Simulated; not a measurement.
Geometry optimisation, DFT PBE-D3(BJ), scalar-relativistic, plane waves, PAW.

input.yaml

```yaml
accuracy: low
crystal:
  lattice:
    - [5.302, 0.0, 0.0]
    - [0.0, 5.366, 0.0]
    - [0.0, 0.0, 18.6655]
  atoms:
    - { symbol: Ca, position: [0.5, 0.0, 0.0535748] }
    - { symbol: Ti, position: [0.0, 0.0, 0.1547507] }
    - { symbol: O, position: [0.0, 0.0, 0.0535748] }
    - { symbol: O, position: [0.25, 0.25, 0.1547507] }
    - { symbol: O, position: [0.25, 0.75, 0.1547507] }
    - { symbol: Ca, position: [0.0, 0.5, 0.0535748] }
    - { symbol: Ti, position: [0.5, 0.5, 0.1547507] }
    - { symbol: O, position: [0.5, 0.5, 0.0535748] }
    - { symbol: O, position: [0.75, 0.75, 0.1547507] }
    - { symbol: O, position: [0.75, 0.25, 0.1547507] }
    - { symbol: Ca, position: [0.5, 0.0, 0.2559267] }
    - { symbol: Ti, position: [0.0, 0.0, 0.3571027] }
    - { symbol: O, position: [0.0, 0.0, 0.2559267] }
    - { symbol: O, position: [0.25, 0.25, 0.3571027] }
    - { symbol: O, position: [0.25, 0.75, 0.3571027] }
    - { symbol: Ca, position: [0.0, 0.5, 0.2559267] }
    - { symbol: Ti, position: [0.5, 0.5, 0.3571027] }
    - { symbol: O, position: [0.5, 0.5, 0.2559267] }
    - { symbol: O, position: [0.75, 0.75, 0.3571027] }
    - { symbol: O, position: [0.75, 0.25, 0.3571027] }
    - { symbol: Cl, position: [0.0958907, 0.4213042, 0.522113] }
    - { symbol: H, position: [-0.1302585, 0.4302329, 0.5462216] }
basis:
  ecutwfc: 420.0
kpoints:
  mp_grid: { grid: [2, 2, 1] }
hamiltonian:
  xc: pbe
  dispersion: d3bj
scf:
  occupations: { method: fermi_dirac, width: 0.02 }
  lower_state_search: "off"
relax:
  f_tol: 0.08
  max_steps: 25
  adjacent_minimum: "off"
  constraints: [{ sites: [0, 2, 5, 7] }]
```

Run as:

```bash
$ dft run input.yaml --threads 2 --pin off --max-ram 5120MiB --backend cpu --events-out ev --progress --plain --runs-dir out
```

Where does it end, and by what steps?

The run ended unconverged. Limits of this set-up: coarse k mesh, thin slab, slab without dipole correction, low accuracy level. After 24 steps the energy has fallen by 3.225 eV; H22 moved furthest, 2.55 Å. Parted: O9–Ca11, O10–Ca16, Ca11–O19, Cl21–H22. Joined: Ti17–Cl21, O19–H22.

| step | energy less start (eV) | largest force component (eV/Å) | accepted |
| --- | --- | --- | --- |
| 0 | 0.0000 | 1.427 | yes |
| 1 | -0.3038 | 1.856 | yes |
| 2 | -0.1200 | 4.148 | no |
| 3 | -0.4955 | 0.492 | yes |
| 4 | -0.5282 | 0.526 | yes |
| 5 | -0.5524 | 1.030 | yes |
| 6 | -0.5904 | 1.002 | yes |
| 7 | -0.6476 | 0.554 | yes |
| 8 | -0.7024 | 0.408 | yes |
| 9 | -0.7827 | 0.493 | yes |
| 10 | -0.9118 | 0.682 | yes |
| 11 | -1.0813 | 1.143 | yes |
| 12 | -1.2523 | 0.926 | yes |
| 13 | -1.4174 | 0.647 | yes |
| 14 | -1.7408 | 0.741 | yes |
| 15 | -2.0337 | 0.935 | yes |
| 16 | -2.1580 | 0.448 | yes |
| 17 | -2.2315 | 0.389 | yes |
| 18 | -2.2981 | 0.283 | yes |
| 19 | -2.3852 | 0.529 | yes |
| 20 | -2.5546 | 0.885 | yes |
| 21 | -2.8042 | 0.985 | yes |
| 22 | -3.0245 | 0.682 | yes |
| 23 | -3.1717 | 0.451 | yes |
| 24 | -3.2248 | 0.847 | yes |

```xyz
22
Lattice="5.3020 0.0000 0.0000 0.0000 5.3660 0.0000 0.0000 0.0000 18.6655" Properties=species:S:1:pos:R:3
Ca 2.651 0.000 1.000
Ti -0.067 0.060 2.869
O 0.000 0.000 1.000
O 1.020 1.579 3.113
O 1.638 4.289 3.064
Ca 0.000 2.683 1.000
Ti 2.709 2.763 2.953
O 2.651 2.683 1.000
O 4.381 3.609 2.789
O 3.598 0.934 2.795
Ca 2.573 0.243 4.879
Ti -0.090 0.115 6.669
O -0.435 -0.175 4.892
O 1.155 1.453 6.349
O 1.546 4.168 6.427
Ca 0.038 2.891 4.882
Ti 2.539 2.723 6.885
O 3.021 2.614 4.905
O 4.321 3.681 7.305
O 3.759 1.061 7.032
Cl 1.637 2.628 9.001
H -0.343 3.196 7.833
```

The run took 2.8 min on 2 CPU threads of a shared host.
